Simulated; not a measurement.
# BeTeS: one candidate of a structure search, part 2 of 4

Where does this trial cell of BeTeS go when cell and atoms are let free?

DFT PBE, scalar-relativistic, plane waves, PAW. Earlier steps stand in the parts before.

**3. Coarse relaxation**

The input, input.yaml:

```yaml
crystal:
  lattice:
    - [4.24380531, 0.0, 0.0]
    - [0.0, 4.24380531, 0.0]
    - [0.0, 0.0, 6.66306611]
  atoms:
    - { symbol: Be, position: [0.5, 0.5, 0.0] }
    - { symbol: Be, position: [0.0, 0.0, 0.0] }
    - { symbol: Te, position: [0.0, 0.5, 0.31829974] }
    - { symbol: Te, position: [0.5, 0.0, 0.68170026] }
    - { symbol: S, position: [0.0, 0.5, 0.74646056] }
    - { symbol: S, position: [0.5, 0.0, 0.25353944] }
basis:
  ecutwfc: 420
kpoints:
  mp_grid: { grid: [4, 4, 4] }
hamiltonian:
  xc: pbe
scf:
  occupations: { method: gaussian, width: 0.1 }
  lower_state_search: "off"
output:
  forces: true
  stress: true
  eigenvalues: true
relax:
  adjacent_minimum: "off"
  f_tol: 0.04
  max_steps: 70
  cell: { stress_tol: 0.4 }
```

Launch:

```bash
dft run input.yaml --threads 1 --pin off --max-ram 2560MiB --backend cpu --events-out ev --progress --plain --runs-dir out
```

Standard output:

```text
Warning: RAYON_NUM_THREADS=1 ignored (pool sized by the plan → 1); use --threads N
Engine: dft, aarch64-unknown-linux-gnu
Pseudopotentials: kind: paw
Pseudopotential: Be, paw, valence charge 2, recommended cutoff 420 eV (normal), Be.paw
Pseudopotential: Te, paw, valence charge 16, recommended cutoff 420 eV (normal), Te.paw
Pseudopotential: S, paw, valence charge 6, recommended cutoff 420 eV (normal), S.paw
Functional definition: PBE
  parameter kappa = 0.804
  parameter beta = 0.06672455060314922
  exchange = pbe_x(kappa = kappa, mu = beta*pi^2/3)
  correlation = pbe_c(beta = beta)
Crystal: 6 atoms, lattice volume = 120.001 Å³
Basis set: ecut = 420 eV, 2303 PW (Γ), exchange–correlation on 60×60×90 points (8 copies of the dense FFT grid, shifted against one another)
Bands: 30, of which v1, the nominal top of the filled ones, is band 24 counted from 1 (23 counted from 0)
Symmetry: 16 space group operations
Space group: P4/nmm (ITA 129), of the structure as read, at distance tolerance 4.9e-5 Å
k-points: 18 of 64
Non-local potential: Be, projectors of the file, l = 0: 2, l = 1: 2, l = 2: 1
Non-local potential: Te, projectors of the file, l = 0: 2, l = 1: 2, l = 2: 2, l = 3: 2
Non-local potential: S, projectors of the file, l = 0: 2, l = 1: 2, l = 2: 2
PAW form: soft (Blöchl's): semilocal exchange-correlation on the pseudo side does not see the compensation charge
PAW one-centre angular grid: Be, 110 points (default); XC on 64 Gauss nodes
PAW one-centre angular grid: Te, 590 points (default); XC on 64 Gauss nodes
PAW one-centre angular grid: S, 110 points (default); XC on 64 Gauss nodes
Initial density: superposition of atomic densities (neutral atoms: chi_scale 0, normalization atom), corrected by the library's trained network
Initial wavefunctions: pseudopotential atomic-orbital guess
Functional: x = pbe(κ = 0.804, μ = 0.2195149727645171), c = pbe(β = 0.06672455060314922)
SCF iter   1: F=—  HF=-15945.286113 eV  |F-HF|=—  |Δ(HF+E_count)|=         —  Δρ=3.97e-3  dr2=6.23e-2  ethr=1.77e-3  ⟨swp⟩=9.1  Hψ=2575  notcnv=0
preconditioner: auto → Kerker (q_TF=auto, 2.342 Å⁻¹)  [metal: Δε(μ)=0.120 eV  Ē_g=7.772 eV  σ=0.100 eV  W_gap=0.46  n_scr=28 (ndim 8)  ℏωp=17.9 eV  f_vac=0.000  D(μ)=6.76/eV (n_scr^D=58)]
SCF iter   2: F=—  HF=-15945.278049 eV  |F-HF|=—  |Δ(HF+E_count)|=   8.06e-3  Δρ=2.31e-3  dr2=2.25e-2  ethr=1.30e-4  ⟨swp⟩=1.4  Hψ=707  notcnv=0  defer=1
SCF iter   3: F=—  HF=-15945.275038 eV  |F-HF|=—  |Δ(HF+E_count)|=   3.01e-3  Δρ=3.66e-4  dr2=5.70e-4  ethr=4.69e-5  ⟨swp⟩=2.0  Hψ=630  notcnv=0  defer=1
SCF iter   4: F=—  HF=-15945.274954 eV  |F-HF|=—  |Δ(HF+E_count)|=   8.41e-5  Δρ=1.49e-4  dr2=6.93e-5  ethr=1.19e-6  ⟨swp⟩=2.4  Hψ=842  notcnv=0  defer=1
SCF iter   5: F=—  HF=-15945.275158 eV  |F-HF|=—  |Δ(HF+E_count)|=   2.03e-4  Δρ=5.54e-5  dr2=7.01e-6  ethr=1.44e-7  ⟨swp⟩=2.3  Hψ=675  notcnv=0  defer=1
SCF iter   6: F=—  HF=-15945.275158 eV  |F-HF|=—  |Δ(HF+E_count)|=   7.97e-7  Δρ=1.31e-5  dr2=2.22e-7  ethr=1.46e-8  ⟨swp⟩=2.0  Hψ=748  notcnv=0  defer=1
SCF iter   7: F=-15945.275159 eV  HF=-15945.275159 eV  |F-HF|=3.30e-9  |Δ(HF+E_count)|=   1.81e-7  Δρ=2.76e-6  dr2=1.36e-8  ethr=2.08e-10  ⟨swp⟩=7.8  Hψ=2373  notcnv=0
SCF 1 converged in 7 iterations: F = -15945.275159 eV  dr2 = 1.36e-8
relax step   1: F+E_penalty+E_count = -15945.27515855 eV  Δ(F+E_penalty+E_count) = +0.000e0 eV  max|allowed force component| = 2.001e0 eV/Å  Δτ_max = 0.0000 Å  P = -2.815 GPa  Ω = 120.001 Å³  (7 SCF iters, dr2 threshold 1.00e-7 eV, accepted)
Crystal: 6 atoms, lattice volume = 116.515 Å³
Basis set: ecut = 420 eV, 2241 PW (Γ), exchange–correlation on 60×60×90 points (8 copies of the dense FFT grid, shifted against one another)
Initial density: handed on by an earlier stage of this run
Initial wavefunctions: those handed on with the density
iter 1 solved again at ethr=1.12e-4 eV; its pass at ethr=3.10e-3 eV (dr2=5.36e-2 eV) is discarded
SCF iter   1: F=—  HF=-15946.323323 eV  |F-HF|=—  |Δ(HF+E_count)|=         —  Δρ=7.05e-3  dr2=5.46e-2  ethr=1.12e-4  ⟨swp⟩=1.3  Hψ=3002  notcnv=0
preconditioner: auto → Kerker (q_TF=auto, 2.353 Å⁻¹)  [metal: Δε(μ)=0.008 eV  Ē_g=8.000 eV  σ=0.100 eV  W_gap=0.05  n_scr=28 (ndim 8)  ℏωp=18.2 eV  f_vac=0.000  D(μ)=6.35/eV (n_scr^D=58)]
SCF iter   2: F=—  HF=-15946.313955 eV  |F-HF|=—  |Δ(HF+E_count)|=   9.37e-3  Δρ=3.98e-3  dr2=1.98e-2  ethr=1.12e-4  ⟨swp⟩=1.0  Hψ=540  notcnv=0
SCF iter   3: F=—  HF=-15946.309957 eV  |F-HF|=—  |Δ(HF+E_count)|=   4.00e-3  Δρ=5.12e-4  dr2=4.38e-4  ethr=4.13e-5  ⟨swp⟩=2.1  Hψ=710  notcnv=0
SCF iter   4: F=—  HF=-15946.310207 eV  |F-HF|=—  |Δ(HF+E_count)|=   2.50e-4  Δρ=1.74e-4  dr2=3.69e-5  ethr=9.12e-7  ⟨swp⟩=2.2  Hψ=766  notcnv=0
SCF iter   5: F=—  HF=-15946.310213 eV  |F-HF|=—  |Δ(HF+E_count)|=   5.26e-6  Δρ=3.30e-5  dr2=1.43e-6  ethr=7.69e-8  ⟨swp⟩=2.6  Hψ=855  notcnv=0
SCF iter   6: F=-15946.310213 eV  HF=-15946.310213 eV  |F-HF|=4.77e-8  |Δ(HF+E_count)|=   7.16e-7  Δρ=8.20e-6  dr2=1.36e-7  ethr=1.25e-9  ⟨swp⟩=6.1  Hψ=2235  notcnv=0
SCF 2 converged in 6 iterations: F = -15946.310213 eV  dr2 = 1.36e-7
relax step   2: F+E_penalty+E_count = -15946.31021340 eV  Δ(F+E_penalty+E_count) = -1.035e0 eV  max|allowed force component| = 1.524e0 eV/Å  Δτ_max = 0.1961 Å  P = -0.637 GPa  Ω = 116.515 Å³  energy of the carried Pulay correction = +4.665e-4 eV  (6 SCF iters, dr2 threshold 6.00e-7 eV, accepted)
Crystal: 6 atoms, lattice volume = 115.245 Å³
Basis set: ecut = 420 eV, 2201 PW (Γ), exchange–correlation on 60×60×90 points (8 copies of the dense FFT grid, shifted against one another)
iter 1 solved again at ethr=1.12e-4 eV; its pass at ethr=3.10e-3 eV (dr2=5.36e-2 eV) is discarded
SCF iter   1: F=—  HF=-15946.835132 eV  |F-HF|=—  |Δ(HF+E_count)|=         —  Δρ=6.71e-3  dr2=5.21e-2  ethr=1.12e-4  ⟨swp⟩=1.1  Hψ=2941  notcnv=0
preconditioner: auto → Kerker (q_TF=auto, 2.358 Å⁻¹)  [metal: Δε(μ)=0.014 eV  Ē_g=8.251 eV  σ=0.100 eV  W_gap=0.08  n_scr=28 (ndim 8)  ℏωp=18.3 eV  f_vac=0.000  D(μ)=7.68/eV (n_scr^D=74)]
SCF iter   2: F=—  HF=-15946.826804 eV  |F-HF|=—  |Δ(HF+E_count)|=   8.33e-3  Δρ=3.92e-3  dr2=1.98e-2  ethr=1.09e-4  ⟨swp⟩=1.0  Hψ=540  notcnv=0
SCF iter   3: F=—  HF=-15946.822766 eV  |F-HF|=—  |Δ(HF+E_count)|=   4.04e-3  Δρ=5.96e-4  dr2=8.42e-4  ethr=4.13e-5  ⟨swp⟩=2.2  Hψ=751  notcnv=0
SCF iter   4: F=—  HF=-15946.822710 eV  |F-HF|=—  |Δ(HF+E_count)|=   5.58e-5  Δρ=1.70e-4  dr2=1.02e-4  ethr=1.75e-6  ⟨swp⟩=2.2  Hψ=751  notcnv=0
SCF iter   5: F=—  HF=-15946.822892 eV  |F-HF|=—  |Δ(HF+E_count)|=   1.82e-4  Δρ=7.33e-5  dr2=2.24e-5  ethr=2.13e-7  ⟨swp⟩=2.8  Hψ=1001  notcnv=0
SCF iter   6: F=-15946.822893 eV  HF=-15946.822893 eV  |F-HF|=2.02e-7  |Δ(HF+E_count)|=   6.34e-7  Δρ=1.79e-5  dr2=5.60e-7  ethr=1.25e-9  ⟨swp⟩=5.2  Hψ=2638  notcnv=0
SCF 3 converged in 6 iterations: F = -15946.822893 eV  dr2 = 5.60e-7
relax step   3: F+E_penalty+E_count = -15946.82289271 eV  Δ(F+E_penalty+E_count) = -5.127e-1 eV  max|allowed force component| = 1.275e0 eV/Å  Δτ_max = 0.1950 Å  P = +0.431 GPa  Ω = 115.245 Å³  energy of the carried Pulay correction = +6.398e-4 eV  (6 SCF iters, dr2 threshold 6.00e-7 eV, accepted)
[... from here on, the SCF cycles and remarks between the steps are left out ...]
relax step   4: F+E_penalty+E_count = -15947.45962205 eV  Δ(F+E_penalty+E_count) = -6.367e-1 eV  max|allowed force component| = 1.435e0 eV/Å  Δτ_max = 0.1957 Å  P = +0.655 GPa  Ω = 113.628 Å³  energy of the carried Pulay correction = +8.633e-4 eV  (7 SCF iters, dr2 threshold 6.00e-7 eV, accepted)
relax step   5: F+E_penalty+E_count = -15948.28814816 eV  Δ(F+E_penalty+E_count) = -8.285e-1 eV  max|allowed force component| = 1.924e0 eV/Å  Δτ_max = 0.1954 Å  P = +0.972 GPa  Ω = 111.433 Å³  energy of the carried Pulay correction = +1.172e-3 eV  (6 SCF iters, dr2 threshold 6.00e-7 eV, accepted)
relax step   6: F+E_penalty+E_count = -15949.00512130 eV  Δ(F+E_penalty+E_count) = -7.170e-1 eV  max|allowed force component| = 1.744e0 eV/Å  Δτ_max = 0.1948 Å  P = +1.104 GPa  Ω = 110.340 Å³  energy of the carried Pulay correction = +1.328e-3 eV  (6 SCF iters, dr2 threshold 6.00e-7 eV, accepted)
relax step   7: F+E_penalty+E_count = -15949.61700123 eV  Δ(F+E_penalty+E_count) = -6.119e-1 eV  max|allowed force component| = 1.236e0 eV/Å  Δτ_max = 0.1949 Å  P = +1.995 GPa  Ω = 110.001 Å³  energy of the carried Pulay correction = +1.376e-3 eV  (6 SCF iters, dr2 threshold 6.00e-7 eV, accepted)
relax step   8: F+E_penalty+E_count = -15950.13228349 eV  Δ(F+E_penalty+E_count) = -5.153e-1 eV  max|allowed force component| = 1.193e-1 eV/Å  Δτ_max = 0.1985 Å  P = +3.694 GPa  Ω = 111.027 Å³  energy of the carried Pulay correction = +1.229e-3 eV  (6 SCF iters, dr2 threshold 6.00e-7 eV, accepted)
relax step   9: F+E_penalty+E_count = -15950.60760190 eV  Δ(F+E_penalty+E_count) = -4.753e-1 eV  max|allowed force component| = 3.276e-1 eV/Å  Δτ_max = 0.0659 Å  P = +4.743 GPa  Ω = 112.472 Å³  energy of the carried Pulay correction = +1.025e-3 eV  (7 SCF iters, dr2 threshold 6.00e-7 eV, accepted)
relax step  10: F+E_penalty+E_count = -15951.08088279 eV  Δ(F+E_penalty+E_count) = -4.733e-1 eV  max|allowed force component| = 1.049e-1 eV/Å  Δτ_max = 0.0041 Å  P = +3.170 GPa  Ω = 116.314 Å³  energy of the carried Pulay correction = +4.938e-4 eV  (5 SCF iters, dr2 threshold 6.00e-7 eV, accepted)
relax step  11: F+E_penalty+E_count = -15951.48219769 eV  Δ(F+E_penalty+E_count) = -4.013e-1 eV  max|allowed force component| = 1.687e-1 eV/Å  Δτ_max = 0.0267 Å  P = +3.275 GPa  Ω = 118.811 Å³  energy of the carried Pulay correction = +1.577e-4 eV  (5 SCF iters, dr2 threshold 6.00e-7 eV, accepted)
relax step  12: F+E_penalty+E_count = -15951.77252047 eV  Δ(F+E_penalty+E_count) = -2.903e-1 eV  max|allowed force component| = 1.231e-1 eV/Å  Δτ_max = 0.0298 Å  P = +1.789 GPa  Ω = 122.001 Å³  energy of the carried Pulay correction = -2.616e-4 eV  (5 SCF iters, dr2 threshold 6.00e-7 eV, accepted)
relax step  13: F+E_penalty+E_count = -15951.96143953 eV  Δ(F+E_penalty+E_count) = -1.889e-1 eV  max|allowed force component| = 1.636e-1 eV/Å  Δτ_max = 0.0300 Å  P = +1.310 GPa  Ω = 125.062 Å³  energy of the carried Pulay correction = -6.536e-4 eV  (5 SCF iters, dr2 threshold 6.00e-7 eV, accepted)
relax step  14: F+E_penalty+E_count = -15952.05908613 eV  Δ(F+E_penalty+E_count) = -9.765e-2 eV  max|allowed force component| = 5.207e-2 eV/Å  Δτ_max = 0.0020 Å  P = +0.121 GPa  Ω = 128.419 Å³  energy of the carried Pulay correction = -1.073e-3 eV  (5 SCF iters, dr2 threshold 6.00e-7 eV, accepted)
relax step  15: F+E_penalty+E_count = -15952.06660200 eV  Δ(F+E_penalty+E_count) = -7.516e-3 eV  max|allowed force component| = 2.023e-2 eV/Å  Δτ_max = 0.0076 Å  P = +0.004 GPa  Ω = 129.446 Å³  energy of the carried Pulay correction = -1.198e-3 eV  (4 SCF iters, dr2 threshold 6.00e-7 eV, accepted)
relax step  16: F+E_penalty+E_count = -15952.20328283 eV  Δ(F+E_penalty+E_count) = -1.367e-1 eV  max|allowed force component| = 1.985e-2 eV/Å  Δτ_max = 0.0000 Å  P = +1.368 GPa  Ω = 129.446 Å³  stress off target by 3.64e0 GPa  SCF on the basis re-selected at this cell (its energy is not comparable with the rows above)  (6 SCF iters)
relax step  17: F+E_penalty+E_count = -15952.29011935 eV  Δ(F+E_penalty+E_count) = -8.684e-2 eV  max|allowed force component| = 2.189e-2 eV/Å  Δτ_max = 0.0178 Å  P = +0.374 GPa  Ω = 134.698 Å³  energy of the carried Pulay correction = -6.365e-4 eV  (5 SCF iters, dr2 threshold 6.00e-7 eV, accepted)
relax step  18: F+E_penalty+E_count = -15952.34851899 eV  Δ(F+E_penalty+E_count) = -5.840e-2 eV  max|allowed force component| = 2.719e-2 eV/Å  Δτ_max = 0.0189 Å  P = +0.243 GPa  Ω = 138.819 Å³  energy of the carried Pulay correction = -1.187e-3 eV  (5 SCF iters, dr2 threshold 6.00e-7 eV, accepted)
relax step  19: F+E_penalty+E_count = -15952.38360568 eV  Δ(F+E_penalty+E_count) = -3.509e-2 eV  max|allowed force component| = 2.103e-2 eV/Å  Δτ_max = 0.0153 Å  P = +0.096 GPa  Ω = 143.015 Å³  energy of the carried Pulay correction = -1.806e-3 eV  (5 SCF iters, dr2 threshold 6.00e-7 eV, accepted)
relax step  20: F+E_penalty+E_count = -15952.39910730 eV  Δ(F+E_penalty+E_count) = -1.550e-2 eV  max|allowed force component| = 1.388e-1 eV/Å  Δτ_max = 0.0208 Å  P = -0.059 GPa  Ω = 147.219 Å³  energy of the carried Pulay correction = -2.489e-3 eV  (5 SCF iters, dr2 threshold 6.00e-7 eV, accepted)
relax step  21: F+E_penalty+E_count = -15952.39275465 eV  Δ(F+E_penalty+E_count) = +6.353e-3 eV  max|allowed force component| = 3.064e-1 eV/Å  Δτ_max = 0.0342 Å  P = +0.246 GPa  Ω = 152.068 Å³  energy of the carried Pulay correction = -3.364e-3 eV  (5 SCF iters, dr2 threshold 6.00e-7 eV, rejected (line search))
relax step  22: F+E_penalty+E_count = -15952.40287766 eV  Δ(F+E_penalty+E_count) = -3.770e-3 eV  max|allowed force component| = 5.047e-3 eV/Å  Δτ_max = 0.0118 Å  P = +0.021 GPa  Ω = 149.099 Å³  energy of the carried Pulay correction = -2.816e-3 eV  (7 SCF iters, accepted)
Basis set: ecut = 420 eV, 2921 PW (Γ), exchange–correlation on 54×54×144 points (8 copies of the dense FFT grid, shifted against one another)
iter 1 solved again at ethr=1.76e-6 eV; its pass at ethr=3.10e-3 eV (dr2=8.47e-4 eV) is discarded
SCF iter   1: F=—  HF=-15952.408484 eV  |F-HF|=—  |Δ(HF+E_count)|=         —  Δρ=4.02e-4  dr2=1.81e-5  ethr=1.76e-6  ⟨swp⟩=3.0  Hψ=3913  notcnv=0
preconditioner: auto → Resta (q_TF=auto, 2.259 Å⁻¹)  ε∞=4.0  [insulator: Δε(μ)=1.429 eV  Ē_g=9.309 eV  σ=0.100 eV  W_gap=1.00  n_scr=26 (ndim 8)  ℏωp=16.1 eV  f_vac=0.072  D(μ)=0.00/eV (n_scr^D=0)  ε∞_Penn≈4.0]
SCF iter   2: F=—  HF=-15952.412682 eV  |F-HF|=—  |Δ(HF+E_count)|=   4.20e-3  Δρ=2.07e-4  dr2=4.59e-6  ethr=3.78e-8  ⟨swp⟩=2.6  Hψ=956  notcnv=0
SCF iter   3: F=—  HF=-15952.414173 eV  |F-HF|=—  |Δ(HF+E_count)|=   1.49e-3  Δρ=2.01e-5  dr2=9.55e-8  ethr=9.56e-9  ⟨swp⟩=2.0  Hψ=792  notcnv=0
SCF iter   4: F=—  HF=-15952.414182 eV  |F-HF|=—  |Δ(HF+E_count)|=   8.90e-6  Δρ=2.32e-6  dr2=5.01e-9  ethr=1.99e-10  ⟨swp⟩=2.0  Hψ=799  notcnv=0
SCF iter   5: F=-15952.414182 eV  HF=-15952.414182 eV  |F-HF|=1.13e-10  |Δ(HF+E_count)|=   1.17e-7  Δρ=3.01e-7  dr2=3.33e-10  ethr=8.00e-12  ⟨swp⟩=6.4  Hψ=2142  notcnv=0
SCF 23 converged in 5 iterations: F = -15952.414182 eV  dr2 = 3.33e-10
relax step  23: F+E_penalty+E_count = -15952.41418228 eV  Δ(F+E_penalty+E_count) = -1.130e-2 eV  max|allowed force component| = 5.264e-3 eV/Å  Δτ_max = 0.0000 Å  P = +0.136 GPa  Ω = 149.099 Å³  stress off target by 3.98e-1 GPa  SCF on the basis re-selected at this cell (its energy is not comparable with the rows above)  (5 SCF iters)
basis re-selected at this cell: Δ(F+E_penalty+E_count) = -1.130e-2 eV, ΔP = +0.115 GPa vs the last step (what re-selecting the basis moved, of the pressure what is left beyond the Pulay correction that the steps carried, after the strain that the cell walked since its last selection, with what the two solves' SCF thresholds leave and, on support functions, any second-order correction that the steps lacked; it is no measure of the basis error at this ecutwfc). The dense FFT grid was sized anew with the basis: this SCF ran on 27×27×72 points, the steps before it on 27×27×60, so part of this shift can come from that change (see relax.cell in the input reference). This SCF's stress stands 3.98e-1 GPa from its target on what of the cell is left free (relax.cell.stress_tol is 4.00e-1 GPa) and its largest allowed force component is 5.26e-3 eV/Å (relax.f_tol is 4.00e-2 eV/Å): within both
SCF converged after 5 iterations
Free energy (F): -15952.414182 eV
Harris-Foulkes:  -15952.414182 eV  (|F-HF|=1.13e-10)
Internal energy: -15952.414182 eV  (E = F + TS)
E sigma→0 (E₀):  -15952.414182 eV
Fermi energy:    6.443631 eV
--- Per-component energies (eV) ---
  E_band       = -627.961497
  E_kinetic    = 612.346073
  E_local      = -4975.097473  (includes V_loc(G=0)·N_el)
  E_nonlocal   = -555.653700
  E_hartree    = 2742.470317
  E_xc         = -481.121387
  E_vxc        = -423.020612  (∫ρ·V_xc dr)
  E_paw        = -10643.586390  (= ΣΔE_a)
  E_vpaw       = -771.477007  (= ΣTr[D̂ρ^β])
  E_aug_tail   = -0.000331  (compensation charges beyond the density's cutoff)
  E_ewald      = -2651.771291
  E_smearing   = -0.000000  (= −TS)
  E_closure    = 0.000000  (closes the sum)
  Σ components = -15952.414182   (vs F -15952.414182, Δ=0.00e0)
--- Forces (eV/Å), atoms counted from 1 ---
  atom   1  Be     0.00000000     0.00000000     0.00000000
  atom   2  Be     0.00000000     0.00000000    -0.00000000
  atom   3  Te    -0.00000000     0.00000000    -0.00287999
  atom   4  Te    -0.00000000     0.00000000     0.00287999
  atom   5  S      0.00000000     0.00000000     0.00526423
  atom   6  S      0.00000000     0.00000000    -0.00526423
  max |Σ_I F_I| component: 1.67e-16 eV/Å
--- Stress (GPa, compression-positive) ---
        0.005343       0.000000       0.000000
        0.000000       0.005343       0.000000
        0.000000       0.000000       0.397736
  P = ⅓ Tr σ = 0.1361 GPa (1.361 kbar)
--- Band table (eV; the first three rows and the last of 18) ---
  k-point 0: bands = ["-31.2459", "-31.2073", "-31.1217", "-31.0625", "-31.0298", "-31.0298", "-31.0006", "-31.0006", "-30.9715", "-30.9665", "-8.7609", "-8.0550", "-7.0796", "-2.4144", "0.6818", "0.6818", "1.5089", "2.6758", "2.6758", "2.8784", "3.4673", "3.4673", "4.0597", "5.1471", "7.5144", "7.8163", "8.9714", "9.1483", "9.1483", "9.1666"]
  k-point 1: bands = ["-31.2459", "-31.2073", "-31.1217", "-31.0625", "-31.0298", "-31.0298", "-31.0006", "-31.0006", "-30.9715", "-30.9665", "-8.7592", "-8.0598", "-7.0755", "-2.4178", "0.6821", "0.6821", "1.5037", "2.6729", "2.6729", "2.9425", "3.4710", "3.4710", "3.9255", "5.2621", "7.5160", "7.7981", "8.9316", "9.1418", "9.1418", "9.2087"]
  k-point 2: bands = ["-31.2459", "-31.2073", "-31.1217", "-31.0625", "-31.0297", "-31.0297", "-31.0006", "-31.0006", "-30.9715", "-30.9665", "-8.7575", "-8.0645", "-7.0714", "-2.4211", "0.6823", "0.6823", "1.4987", "2.6699", "2.6699", "3.0196", "3.4747", "3.4747", "3.7924", "5.3636", "7.5176", "7.7839", "8.9013", "9.1355", "9.1355", "9.2370"]
  k-point 17: bands = ["-31.1635", "-31.1635", "-31.1535", "-31.1535", "-31.0341", "-31.0341", "-30.9996", "-30.9996", "-30.9606", "-30.9606", "-7.4370", "-7.4370", "-4.6593", "-4.6593", "-0.6779", "-0.6779", "-0.2412", "-0.2412", "1.8236", "1.8236", "2.0240", "2.0240", "4.5176", "4.5176", "7.2338", "7.2338", "9.5381", "9.5381", "11.4595", "11.4595"]
--- Relaxed structure (21 steps of the walk, 20 accepted, 2 SCFs on fresh bases) ---
  F+E_penalty+E_count = -15952.41418228 eV   max|allowed force component| = 5.264e-3 eV/Å   (the final SCF, on the basis selected at the relaxed cell)
  cell:  # Å, volume = 149.0994 Å³
    - [3.832333550041889, 2.692697874147556e-34, 0.0]
    - [6.213918171109744e-35, 3.832333550041889, 0.0]
    - [0.0, 0.0, 10.151945181872481]
  atoms:
    - { symbol: Be, position: [0.5, 0.5, 8.67830438889244e-19] }
    - { symbol: Be, position: [3.7279246997942264e-35, 4.3819919321437e-36, 8.678304388892464e-19] }
    - { symbol: Te, position: [3.7966183786293484e-36, 0.5, 0.4484053426159243] }
    - { symbol: Te, position: [0.5, 2.1993056852857727e-36, 0.5515946573840756] }
    - { symbol: S, position: [-5.623279322277281e-35, 0.5, 0.8946489397447] }
    - { symbol: S, position: [0.5, 8.82492180518952e-36, 0.10535106025529985] }
```

It took 1.8 min on 1 thread of Arm Neoverse V1, shared host; peak memory 0.4 GiB.

Step by step:

| step | energy from step 1 (eV/cell) | largest force component (eV/Å) | pressure (GPa) | volume (Å³) |
| --- | --- | --- | --- | --- |
| 1 | 0.0000 | 2.0012 | -2.82 | 120.00 |
| 2 | -1.0351 | 1.5238 | -0.64 | 116.51 |
| 3 | -1.5477 | 1.2749 | 0.43 | 115.25 |
| 4 | -2.1845 | 1.4353 | 0.66 | 113.63 |
| 5 | -3.0130 | 1.9240 | 0.97 | 111.43 |
| 6 | -3.7300 | 1.7436 | 1.10 | 110.34 |
| 7 | -4.3418 | 1.2364 | 2.00 | 110.00 |
| 8 | -4.8571 | 0.1193 | 3.69 | 111.03 |
| 9 | -5.3324 | 0.3276 | 4.74 | 112.47 |
| 10 | -5.8057 | 0.1049 | 3.17 | 116.31 |
| 11 | -6.2070 | 0.1687 | 3.27 | 118.81 |
| 12 | -6.4974 | 0.1231 | 1.79 | 122.00 |
| 13 | -6.6863 | 0.1636 | 1.31 | 125.06 |
| 14 | -6.7839 | 0.0521 | 0.12 | 128.42 |
| 15 | -6.7914 | 0.0202 | 0.00 | 129.45 |
| 16 | -6.9281 | 0.0199 | 1.37 | 129.45 |
| 17 | -7.0150 | 0.0219 | 0.37 | 134.70 |
| 18 | -7.0734 | 0.0272 | 0.24 | 138.82 |
| 19 | -7.1084 | 0.0210 | 0.10 | 143.02 |
| 20 | -7.1239 | 0.1388 | -0.06 | 147.22 |
| 21 | -7.1176 | 0.3064 | 0.25 | 152.07 |
| 22 | -7.1277 | 0.0050 | 0.02 | 149.10 |
| 23 | -7.1390 | 0.0053 | 0.14 | 149.10 |

Step 1 is the start. Steps 16, 23 each repeat the geometry before them on a plane-wave basis chosen anew, so the energy can jump there without any move. Step 21 was tried and not accepted.

|  | before | after | change |
| --- | --- | --- | --- |
| a (Å) | 4.244 | 3.832 | -9.7 % |
| b (Å) | 4.244 | 3.832 | -9.7 % |
| c (Å) | 6.663 | 10.152 | +52.4 % |
| volume (Å³/atom) | 20.00 | 24.85 | +24.2 % |
| shortest distance (Å) | 2.712 | 2.194 | -19.1 % |
| space group (0.01 Å) | P4/nmm | P4/nmm | same |

The end holds layers, chains or molecules that no bond joins, and this functional has no dispersion term, so the space between them comes out too large.

The run keeps the 16 symmetry operations of the start, so it could not have lowered the symmetry.

(Continued in part 3 of 4.)
